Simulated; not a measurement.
## TiTeS under changes of volume

One of the cells (24.461 Å³/atom); the others are scaled copies at fixed shape and fractional positions:

```
Te Ti S
1.0
     3.60350    0.00000    0.00000
    -1.80175    3.12072    0.00000
     0.00000    0.00000    6.52559
Te Ti S
1 1 1
Direct
  0.00000 0.00000 0.74701
  0.33333 0.66667 0.03327
  0.66667 0.33333 0.21972
```

The cell comes from a database or a generator and needn't be the stable form of this composition.

- Program: an electronic-structure code
- Functional: LDA
- Potentials or basis: built-in PAW
- Cutoff: 420 eV (not typed: the program's choice for these potentials)
- k mesh: 9 × 9 × 4
- Occupations: fermi-dirac, width 0.05 eV
- Spin: no spin polarisation

| volume (Å³/atom) | energy over the lowest point (meV/atom) | pressure (GPa) | largest force (eV/Å) |
| --- | --- | --- | --- |
| 22.994 | 0.00 | -0.2 | 0.404 |
| 23.483 | ? | ? | ? |
| 23.972 | 11.45 | -3.4 | 0.202 |
| 24.461 | 23.95 | -4.8 | 0.394 |
| 24.950 | 40.35 | -6.0 | 0.573 |
| 25.440 | 60.24 | -7.0 | 0.738 |
| 25.929 | 83.26 | -8.0 | 0.893 |

Q: What does the run at 23.483 Å³/atom give?

A: Energy over the lowest point 3.30 meV/atom; pressure -1.9 GPa; largest force 0.181 eV/Å.

Worked out: A Birch-Murnaghan fit of order 3 (a polynomial in V^(-2/3)) to the other rows has its minimum at 22.93 Å³/atom, just outside them, with B0 = V·E''(V) = 84 GPa and B' = 4.2 at fixed shape and positions, which overstates the stiffness. It gives 3.30 meV/atom at 23.483 Å³/atom, against the run's 3.30, and -dE/dV = -1.9 GPa, against -1.9.

Energies are extrapolated to zero smearing.

Caveats: the PAW data sets come from PBE, with cores solved anew for the run's functional, which leaves a small shift of forces and pressure.

Timing: 7 timed runs behind this (LDA single point; inputs of 3 atoms) took 5.5 to 7.5 s of wall time each (median 6 s), on 2 threads of Intel Xeon at 2.5 GHz (Skylake/Cascade Lake). Launch command: `dft run input.yaml --threads 2 --pin off --max-ram 5632MiB --backend cpu --events-out ev --progress --plain --runs-dir out`. The hosts were shared with other jobs. The program was a development build.
